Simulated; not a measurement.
# AlH3 + CO2: a complex and its separated parts

Aim: how far the complex at one end of a reaction step lies below its separated, relaxed parts, level by level.

Computed with an electronic-structure code, Gaussian basis. Level: PBE0-D4/def2-TZVP structures, single points in def2-TZVPP, no counterpoise correction.

Levels: SPW92, PBE-D4, BLYP-D4, r2SCAN-D4, B97M-V, PBE0-D4, B3LYP-D4, r2SCAN0-D4, BHLYP-D4, CAM-B3LYP-D4, wB97X-V, wB97M-V, B2PLYP, PBE-QIDH, RPA on PBE, Hartree-Fock, MP2, CCSD, CCSD(T).

Cores are frozen in the correlated methods. B3LYP uses VWN-RPA correlation. B2PLYP carries no dispersion term here.

57 further runs of the same task are left out: 1 that didn't finish, 56 set aside as unsound or not needed.

### 1 The system as given

The complex: 7 atoms, charge 0, spin multiplicity 1.

Atoms are counted from 1 here; the program's logs count them from 0.

Bond lengths: Al1–H2 1.596 Å, Al1–H3 1.587 Å, Al1–H4 1.587 Å, Al1–O5 2.221 Å, O5–C6 1.167 Å, C6–O7 1.146 Å. Angles: H2–Al1–H3 118.8°, H2–Al1–H4 118.8°, H2–Al1–O5 90.8°, H3–Al1–H4 120.4°, H3–Al1–O5 96.6°, H4–Al1–O5 96.7°, Al1–O5–C6 126.6°, O5–C6–O7 178.8°.

Geometry (Å):

```mol
CH3AlO2
  3D, bonds by distance, orders not assigned

  7  6  0  0  0  0  0  0  0  0999 V2000
   -0.7989   -0.9666   -0.1446 Al  0  0
   -0.3795   -0.9008    1.3944 H   0  0
   -0.0505   -1.9915   -1.0981 H   0  0
   -2.1747   -0.3125   -0.5910 H   0  0
    0.4809    0.7902   -0.6003 O   0  0
    1.1360    1.3892    0.1570 C   0  0
    1.7866    1.9921    0.8827 O   0  0
  1  2  8  0
  1  3  8  0
  1  4  8  0
  1  5  8  0
  5  6  8  0
  6  7  8  0
M  END
```

Its parts: AlH3 holds atoms 1, 2, 3, 4; CO2 holds atoms 5, 6, 7. Each part counts its atoms afresh in its own runs.

### 2 Relaxing AlH3 alone

Input file relax-a/in.yaml:

```yaml
crystal:
  periodic: [false, false, false]
  atoms:
    - {symbol: Al, position_ang: [-0.798894, -0.966562, -0.144587]}
    - {symbol: H, position_ang: [-0.379453, -0.900787, 1.394379]}
    - {symbol: H, position_ang: [-0.050453, -1.991493, -1.098139]}
    - {symbol: H, position_ang: [-2.174708, -0.312529, -0.590987]}
basis:
  gaussian: {orbitals: def2-TZVP}
hamiltonian: {xc: pbe0, dispersion: d4}
relax: {f_tol: 0.005, max_steps: 200}
```

On the command line:

```bash
> dft run in.yaml --threads 2 --pin off --events-out ev --progress --plain --max-ram 4352MiB
```

Log, cut to the lines that bear on the results:

```text
Functional definition: PBE0
  name "PBE0"
  cite "Adamo & Barone, J. Chem. Phys. 110, 6158 (1999) doi:10.1063/1.478522"
  cite "Perdew, Burke & Ernzerhof, Phys. Rev. Lett. 77, 3865 (1996) doi:10.1103/PhysRevLett.77.3865"
  parent pbe
[...]
411 factors; their error is unknown
[...]
mean field -6641.67652039 eV, -244.0771102342 hartree, gradient 1.5e-5 eV, S^2 0.000000; 0 other end points of the search recorded, 0 dependent functions left out
[...]
reference -6641.67655031 eV, -244.0771113338 hartree; 8, 8 occupied and 47, 47 virtual orbitals, 411 factors
[...]
411 factors; their error is unknown
[...]
mean field -6641.72002923 eV, -244.0787091548 hartree, gradient 3.4e-5 eV, S^2 0.000000; 1 other end points of the search recorded, 0 dependent functions left out
[...]
reference -6641.72005929 eV, -244.0787102594 hartree; 8, 8 occupied and 47, 47 virtual orbitals, 411 factors
Total energy: -6641.74390962 eV, -244.0795867429 hartree
Atom 0 at    -0.850886    -1.042856    -0.109827 Å, force     0.000054     0.000089    -0.000068 eV/Å
Atom 1 at    -0.360256    -0.874797     1.388806 Å, force    -0.000080    -0.000051    -0.000167 eV/Å
Atom 2 at    -0.037139    -1.963906    -1.112004 Å, force    -0.000127     0.000092     0.000151 eV/Å
Atom 3 at    -2.155226    -0.289811    -0.606309 Å, force     0.000153    -0.000130     0.000084 eV/Å
Dipole moment:    -0.000012    -0.000017     0.000008 e Å
```

Wall time 1.6 s (2 threads of Arm Neoverse V1, shared host).

Relaxation path:

```tsv
step	energy from step 1 (eV)	largest force component (eV/Å)
1	0.0000	0.4994
2	-0.0255	0.3080
3	-0.0435	0.0072
4	-0.0435	0.0002
```

Distances of close pairs at the start and the end, largest changes first:

```tsv
bond	before (Å)	after (Å)	change (Å)
Al1–H2	1.596	1.586	-0.011
Al1–H3	1.587	1.586	-0.002
Al1–H4	1.587	1.586	-0.002
```

### 3 Relaxing CO2 alone

Input file relax-b/in.yaml:

```yaml
crystal:
  periodic: [false, false, false]
  atoms:
    - {symbol: O, position_ang: [0.480897, 0.790156, -0.600316]}
    - {symbol: C, position_ang: [1.136030, 1.389233, 0.156966]}
    - {symbol: O, position_ang: [1.786580, 1.992080, 0.882685]}
basis:
  gaussian: {orbitals: def2-TZVP}
hamiltonian: {xc: pbe0, dispersion: d4}
relax: {f_tol: 0.005, max_steps: 200}
```

On the command line:

```bash
> dft run in.yaml --threads 2 --pin off --events-out ev --progress --plain --max-ram 4352MiB
```

Log, cut to the lines that bear on the results:

```text
[... 5 set-up lines as earlier in the session ...]
[...]
482 factors; their error is unknown
[...]
mean field -5128.42472994 eV, -188.4661326540 hartree, gradient 3.4e-5 eV, S^2 0.000000; 0 other end points of the search recorded, 0 dependent functions left out
[...]
reference -5128.43644648 eV, -188.4665632290 hartree; 11, 11 occupied and 82, 82 virtual orbitals, 482 factors
Total energy: -5128.45819780 eV, -188.4673625754 hartree
Atom 0 at     0.481410     0.789290    -0.595316 Å, force     0.000811     0.000743     0.000913 eV/Å
Atom 1 at     1.134503     1.390490     0.146445 Å, force    -0.000080    -0.000066    -0.000073 eV/Å
Atom 2 at     1.787594     1.991689     0.888206 Å, force    -0.000732    -0.000677    -0.000840 eV/Å
Dipole moment:     0.000001     0.000001     0.000001 e Å
```

Run time: 3.3 s. Hardware: 2 threads of Arm Neoverse V1, shared host.

Along the way:

```tsv
step	energy from step 1 (eV)	largest force component (eV/Å)
1	0.0000	1.4345
2	-0.0107	0.3200
3	-0.0117	0.0179
4	-0.0117	0.0009
```

Distances of close pairs at the start and the end, largest changes first:

```tsv
bond	before (Å)	after (Å)	change (Å)
C2–O3	1.146	1.157	+0.011
O1–C2	1.167	1.157	-0.010
```

### 4 SPW92/def2-TZVPP

Input file parta/in.yaml:

```yaml
crystal:
  periodic: [false, false, false]
  atoms:
    - {symbol: Al, position_ang: [-0.850886, -1.042856, -0.109827]}
    - {symbol: H, position_ang: [-0.360256, -0.874797, 1.388806]}
    - {symbol: H, position_ang: [-0.037139, -1.963906, -1.112004]}
    - {symbol: H, position_ang: [-2.155226, -0.289811, -0.606309]}
basis:
  gaussian: {orbitals: def2-TZVPP}
hamiltonian: {xc: lda}
```

Input file partb/in.yaml:

```yaml
crystal:
  periodic: [false, false, false]
  atoms:
    - {symbol: O, position_ang: [0.481410, 0.789290, -0.595316]}
    - {symbol: C, position_ang: [1.134503, 1.390490, 0.146445]}
    - {symbol: O, position_ang: [1.787594, 1.991689, 0.888206]}
basis:
  gaussian: {orbitals: def2-TZVPP}
hamiltonian: {xc: lda}
```

One command serves all of them, each in its own folder.

On the command line:

```bash
> dft run in.yaml --threads 2 --pin off --events-out ev --progress --plain --max-ram 4352MiB
```

Log of parta, cut to the lines that bear on the results:

```text
Functional definition: SPW92
  name "SPW92"
  cite "Dirac, Proc. Camb. Phil. Soc. 26, 376 (1930) doi:10.1017/S0305004100016108"
  cite "Slater, Phys. Rev. 81, 385 (1951) doi:10.1103/PhysRev.81.385"
  cite "Perdew & Wang, Phys. Rev. B 45, 13244 (1992) doi:10.1103/PhysRevB.45.13244"
[...]
446 factors; their error is unknown
[...]
mean field -6615.10147685 eV, -243.1004953972 hartree, gradient 1.6e-6 eV, S^2 0.000000; 0 other end points of the search recorded, 0 dependent functions left out
reference -6615.10151454 eV, -243.1004967825 hartree; 8, 8 occupied and 76, 76 virtual orbitals, 446 factors
Total energy: -6615.10151454 eV, -243.1004967825 hartree
```

Log of partb, cut to the lines that bear on the results:

```text
[... 5 set-up lines as earlier in the session ...]
[...]
482 factors; their error is unknown
[...]
mean field -5095.75725959 eV, -187.2656252618 hartree, gradient 2.3e-5 eV, S^2 0.000000; 0 other end points of the search recorded, 0 dependent functions left out
reference -5095.75727860 eV, -187.2656259602 hartree; 11, 11 occupied and 82, 82 virtual orbitals, 482 factors
Total energy: -5095.75727860 eV, -187.2656259602 hartree
```

They took 0.25 s (parta), 0.3 s (partb) on 2 threads of Arm Neoverse V1, shared host.

### 5 PBE-D4/def2-TZVPP

The same edit goes into each in.yaml of step 4 (parta, partb):

```diff
-hamiltonian: {xc: lda}
+hamiltonian: {xc: pbe, dispersion: d4}
```

One command serves all of them, each in its own folder.

On the command line:

```bash
> dft run in.yaml --threads 2 --pin off --events-out ev --progress --plain --max-ram 4352MiB
```

Output in parta, cut to the lines that bear on the results:

```text
Functional definition: PBE
  name "PBE"
[... 2 set-up lines as earlier in the session ...]
[...]
446 factors; their error is unknown
[...]
mean field -6640.96712104 eV, -244.0510402891 hartree, gradient 2.8e-6 eV, S^2 0.000000; 0 other end points of the search recorded, 0 dependent functions left out
reference -6640.96716111 eV, -244.0510417616 hartree; 8, 8 occupied and 76, 76 virtual orbitals, 446 factors
Total energy: -6640.99611225 eV, -244.0521056964 hartree
```

partb printed, cut to the lines that bear on the results:

```text
[... 4 set-up lines as earlier in the session ...]
[...]
482 factors; their error is unknown
[...]
mean field -5128.76021498 eV, -188.4784615020 hartree, gradient 3.7e-5 eV, S^2 0.000000; 0 other end points of the search recorded, 0 dependent functions left out
reference -5128.76023552 eV, -188.4784622569 hartree; 11, 11 occupied and 82, 82 virtual orbitals, 482 factors
Total energy: -5128.78697677 eV, -188.4794449798 hartree
```

They took 0.4 s (parta), 0.45 s (partb) on 2 threads of Arm Neoverse V1, shared host.

### 6 BLYP-D4/def2-TZVPP

Each input of step 5 (parta, partb) changes in the same lines:

```diff
-hamiltonian: {xc: pbe, dispersion: d4}
+hamiltonian: {xc: {name: BLYP}, dispersion: d4}
```

The same command starts each run, in its folder.

On the command line:

```bash
> dft run in.yaml --threads 2 --pin off --events-out ev --progress --plain --max-ram 4352MiB
```

Log of parta, cut to the lines that bear on the results:

```text
Functional definition: BLYP
  name "BLYP"
  cite "Becke, Phys. Rev. A 38, 3098 (1988) doi:10.1103/PhysRevA.38.3098"
  cite "Lee, Yang & Parr, Phys. Rev. B 37, 785 (1988) doi:10.1103/PhysRevB.37.785"
[...]
446 factors; their error is unknown
[...]
mean field -6645.01326552 eV, -244.1997333563 hartree, gradient 3.4e-6 eV, S^2 0.000000; 0 other end points of the search recorded, 0 dependent functions left out
reference -6645.01357556 eV, -244.1997447499 hartree; 8, 8 occupied and 76, 76 virtual orbitals, 446 factors
Total energy: -6645.07943867 eV, -244.2021651745 hartree
```

Output in partb, cut to the lines that bear on the results:

```text
[... 4 set-up lines as earlier in the session ...]
[...]
482 factors; their error is unknown
[...]
mean field -5133.53082570 eV, -188.6537782124 hartree, gradient 3.7e-5 eV, S^2 0.000000; 0 other end points of the search recorded, 0 dependent functions left out
reference -5133.53103678 eV, -188.6537859694 hartree; 11, 11 occupied and 82, 82 virtual orbitals, 482 factors
Total energy: -5133.59422233 eV, -188.6561079954 hartree
```

They took 0.45 s (parta), 0.5 s (partb) on 2 threads of Arm Neoverse V1, shared host.

### 7 r2SCAN-D4/def2-TZVPP

Each input of step 6 (parta, partb) changes in the same lines:

```diff
-hamiltonian: {xc: {name: BLYP}, dispersion: d4}
+hamiltonian: {xc: r2scan, dispersion: d4}
```

The same command starts each run, in its folder.

On the command line:

```bash
> dft run in.yaml --threads 2 --pin off --events-out ev --progress --plain --max-ram 4352MiB
```

Log of parta, cut to the lines that bear on the results:

```text
Functional definition: r2SCAN
  name "r2SCAN"
  cite "Furness, Kaplan, Ning, Perdew & Sun, J. Phys. Chem. Lett. 11, 8208 (2020) doi:10.1021/acs.jpclett.0c02405"
  cite "Furness, Kaplan, Ning, Perdew & Sun, J. Phys. Chem. Lett. 11, 9248 (2020) doi:10.1021/acs.jpclett.0c03077"
  parent r2scan
[...]
446 factors; their error is unknown
[...]
mean field -6644.14739829 eV, -244.1679133223 hartree, gradient 7.9e-6 eV, S^2 0.000000; 0 other end points of the search recorded, 0 dependent functions left out
reference -6644.14741037 eV, -244.1679137664 hartree; 8, 8 occupied and 76, 76 virtual orbitals, 446 factors
Total energy: -6644.15387069 eV, -244.1681511785 hartree
```

Log of partb, cut to the lines that bear on the results:

```text
[... 5 set-up lines as earlier in the session ...]
[...]
482 factors; their error is unknown
[...]
mean field -5131.50956324 eV, -188.5794981868 hartree, gradient 8.3e-6 eV, S^2 0.000000; 0 other end points of the search recorded, 0 dependent functions left out
reference -5131.50956829 eV, -188.5794983725 hartree; 11, 11 occupied and 82, 82 virtual orbitals, 482 factors
Total energy: -5131.51562532 eV, -188.5797209643 hartree
```

Wall times: 0.95 s (parta), 1.1 s (partb) on 2 threads of Arm Neoverse V1, shared host.

### 8 B97M-V/def2-TZVPP

The same edit goes into each in.yaml of step 7 (parta, partb):

```diff
-hamiltonian: {xc: r2scan, dispersion: d4}
+hamiltonian: {xc: {name: B97M-V}}
```

The same command starts each run, in its folder.

On the command line:

```bash
> dft run in.yaml --threads 2 --pin off --events-out ev --progress --plain --max-ram 4352MiB
```

Log of parta, cut to the lines that bear on the results:

```text
Functional definition: B97M-V
  name "B97M-V"
  cite "Mardirossian & Head-Gordon, J. Chem. Phys. 142, 074111 (2015) doi:10.1063/1.4907719"
  cite "Becke, J. Chem. Phys. 107, 8554 (1997) doi:10.1063/1.475007"
  cite "Vydrov & Van Voorhis, J. Chem. Phys. 133, 244103 (2010) doi:10.1063/1.3521275"
  # Of w^i u^j: cxij and so on, Table III.
[...]
  gx(w, u) = cx00 + cx01*u + cx02*u^2 + (cx10 + cx11*u)*w
[...]
  gos(w, u) = cos00 + cos01*u + cos03*u^3 + cos10*w + cos32*w^3*u^2
[...]
      + integral(e_c_pw_mod_opposite_spin*gos(b97_w_opposite, b97_u_opposite)) + vv10(b, c)
446 factors; their error is unknown
[...]
mean field -6643.70906456 eV, -244.1518048547 hartree, gradient 2.2e-5 eV, S^2 0.000000; 0 other end points of the search recorded, 0 dependent functions left out
reference -6643.70912195 eV, -244.1518069637 hartree; 8, 8 occupied and 76, 76 virtual orbitals, 446 factors
Total energy: -6643.70912195 eV, -244.1518069637 hartree
```

partb printed, cut to the lines that bear on the results:

```text
[... 5 set-up lines as earlier in the session ...]
  # Of w^i u^j: cxij and so on, Table III.
[...]
  gx(w, u) = cx00 + cx01*u + cx02*u^2 + (cx10 + cx11*u)*w
[...]
  gos(w, u) = cos00 + cos01*u + cos03*u^3 + cos10*w + cos32*w^3*u^2
[...]
      + integral(e_c_pw_mod_opposite_spin*gos(b97_w_opposite, b97_u_opposite)) + vv10(b, c)
482 factors; their error is unknown
[...]
mean field -5132.80971940 eV, -188.6272780445 hartree, gradient 2.0e-5 eV, S^2 0.000000; 0 other end points of the search recorded, 0 dependent functions left out
reference -5132.80974804 eV, -188.6272790970 hartree; 11, 11 occupied and 82, 82 virtual orbitals, 482 factors
Total energy: -5132.80974804 eV, -188.6272790970 hartree
```

They took 1.6 s (parta), 1.6 s (partb) on 2 threads of Arm Neoverse V1, shared host.

### 9 PBE0-D4/def2-TZVPP

The same edit goes into each in.yaml of step 8 (parta, partb):

```diff
-hamiltonian: {xc: {name: B97M-V}}
+hamiltonian: {xc: pbe0, dispersion: d4}
+output: {orbitals: {seedname: orbitals}}
```

The same command starts each run, in its folder.

On the command line:

```bash
> dft run in.yaml --threads 2 --pin off --events-out ev --progress --plain --max-ram 4352MiB
```

parta printed, cut to the lines that bear on the results:

```text
[... 5 set-up lines as earlier in the session ...]
[...]
477 factors; their error is unknown
[...]
mean field -6641.73261814 eV, -244.0791717887 hartree, gradient 6.8e-5 eV, S^2 0.000000; 0 other end points of the search recorded, 0 dependent functions left out
reference -6641.73264821 eV, -244.0791728935 hartree; 8, 8 occupied and 76, 76 virtual orbitals, 477 factors
Total energy: -6641.75649854 eV, -244.0800493771 hartree
```

Output in partb, cut to the lines that bear on the results:

```text
[... 5 set-up lines as earlier in the session ...]
[...]
482 factors; their error is unknown
[...]
mean field -5128.43643174 eV, -188.4665626875 hartree, gradient 2.9e-5 eV, S^2 0.000000; 0 other end points of the search recorded, 0 dependent functions left out
reference -5128.43644667 eV, -188.4665632359 hartree; 11, 11 occupied and 82, 82 virtual orbitals, 482 factors
Total energy: -5128.45819799 eV, -188.4673625824 hartree
```

They took 0.4 s (parta), 0.5 s (partb) on 2 threads of Arm Neoverse V1, shared host.

### 10 B3LYP-D4/def2-TZVPP

Each input of step 9 (parta, partb) changes in the same lines:

```diff
-hamiltonian: {xc: pbe0, dispersion: d4}
-output: {orbitals: {seedname: orbitals}}
+hamiltonian: {xc: {name: B3LYP}, dispersion: d4}
```

Each run has its own folder and the same command.

On the command line:

```bash
> dft run in.yaml --threads 2 --pin off --events-out ev --progress --plain --max-ram 4352MiB
```

Output in parta, cut to the lines that bear on the results:

```text
Functional definition: B3LYP
  name "B3LYP"
  cite "Stephens, Devlin, Chabalowski & Frisch, J. Phys. Chem. 98, 11623 (1994) doi:10.1021/j100096a001"
[... 2 set-up lines as earlier in the session ...]
  cite "Vosko, Wilk & Nusair, Can. J. Phys. 58, 1200 (1980) doi:10.1139/p80-159"
[...]
470 factors; their error is unknown
[...]
mean field -6645.92040284 eV, -244.2330700376 hartree, gradient 2.3e-5 eV, S^2 0.000000; 0 other end points of the search recorded, 0 dependent functions left out
reference -6645.92063538 eV, -244.2330785836 hartree; 8, 8 occupied and 76, 76 virtual orbitals, 470 factors
Total energy: -6645.96780103 eV, -244.2348118892 hartree
```

Log of partb, cut to the lines that bear on the results:

```text
[... 6 set-up lines as earlier in the session ...]
[...]
482 factors; their error is unknown
[...]
mean field -5133.96933504 eV, -188.6698931332 hartree, gradient 1.3e-5 eV, S^2 0.000000; 0 other end points of the search recorded, 0 dependent functions left out
reference -5133.96948853 eV, -188.6698987741 hartree; 11, 11 occupied and 82, 82 virtual orbitals, 482 factors
Total energy: -5134.01287994 eV, -188.6714933789 hartree
```

They took 0.45 s (parta), 0.6 s (partb) on 2 threads of Arm Neoverse V1, shared host.

### 11 r2SCAN0-D4/def2-TZVPP

Each input of step 10 (parta, partb) changes in the same lines:

```diff
-hamiltonian: {xc: {name: B3LYP}, dispersion: d4}
+hamiltonian: {xc: {name: r2SCAN0}, dispersion: d4}
```

Each run has its own folder and the same command.

On the command line:

```bash
> dft run in.yaml --threads 2 --pin off --events-out ev --progress --plain --max-ram 4352MiB
```

Log of parta, cut to the lines that bear on the results:

```text
Functional definition: r2SCAN0
  name "r2SCAN0"
  cite "Bursch, Neugebauer, Ehlert & Grimme, J. Chem. Phys. 156, 134105 (2022) doi:10.1063/5.0086040"
[... 3 set-up lines as earlier in the session ...]
[...]
477 factors; their error is unknown
[...]
mean field -6644.04683194 eV, -244.1642175771 hartree, gradient 2.7e-5 eV, S^2 0.000000; 0 other end points of the search recorded, 0 dependent functions left out
reference -6644.04684161 eV, -244.1642179323 hartree; 8, 8 occupied and 76, 76 virtual orbitals, 477 factors
Total energy: -6644.05443463 eV, -244.1644969709 hartree
```

Output in partb, cut to the lines that bear on the results:

```text
[... 6 set-up lines as earlier in the session ...]
[...]
482 factors; their error is unknown
[...]
mean field -5130.54206984 eV, -188.5439434605 hartree, gradient 2.0e-5 eV, S^2 0.000000; 0 other end points of the search recorded, 0 dependent functions left out
reference -5130.54207383 eV, -188.5439436069 hartree; 11, 11 occupied and 82, 82 virtual orbitals, 482 factors
Total energy: -5130.54903840 eV, -188.5441995502 hartree
```

They took 1 s (parta), 1.1 s (partb) on 2 threads of Arm Neoverse V1, shared host.

### 12 BHLYP-D4/def2-TZVPP

Each input of step 11 (parta, partb) changes in the same lines:

```diff
-hamiltonian: {xc: {name: r2SCAN0}, dispersion: d4}
+hamiltonian: {xc: {name: BHLYP}, dispersion: d4}
```

Each run has its own folder and the same command.

On the command line:

```bash
> dft run in.yaml --threads 2 --pin off --events-out ev --progress --plain --max-ram 4352MiB
```

Output in parta, cut to the lines that bear on the results:

```text
Functional definition: BHLYP
  name "BHLYP"
  cite "Becke, J. Chem. Phys. 98, 1372 (1993) doi:10.1063/1.464304"
[... 2 set-up lines as earlier in the session ...]
[...]
482 factors; their error is unknown
[...]
mean field -6645.11808418 eV, -244.2035853710 hartree, gradient 6.8e-5 eV, S^2 0.000000; 0 other end points of the search recorded, 0 dependent functions left out
reference -6645.11824147 eV, -244.2035911510 hartree; 8, 8 occupied and 76, 76 virtual orbitals, 482 factors
Total energy: -6645.15310601 eV, -244.2048723992 hartree
```

partb printed, cut to the lines that bear on the results:

```text
[... 5 set-up lines as earlier in the session ...]
[...]
575 factors; their error is unknown
[...]
mean field -5131.27085028 eV, -188.5707256476 hartree, gradient 3.9e-5 eV, S^2 0.000000; 0 other end points of the search recorded, 0 dependent functions left out
reference -5131.27095335 eV, -188.5707294354 hartree; 11, 11 occupied and 82, 82 virtual orbitals, 575 factors
Total energy: -5131.29982978 eV, -188.5717906245 hartree
```

They took 0.45 s (parta), 0.6 s (partb) on 2 threads of Arm Neoverse V1, shared host.

(Continued in part 2 of 2.)
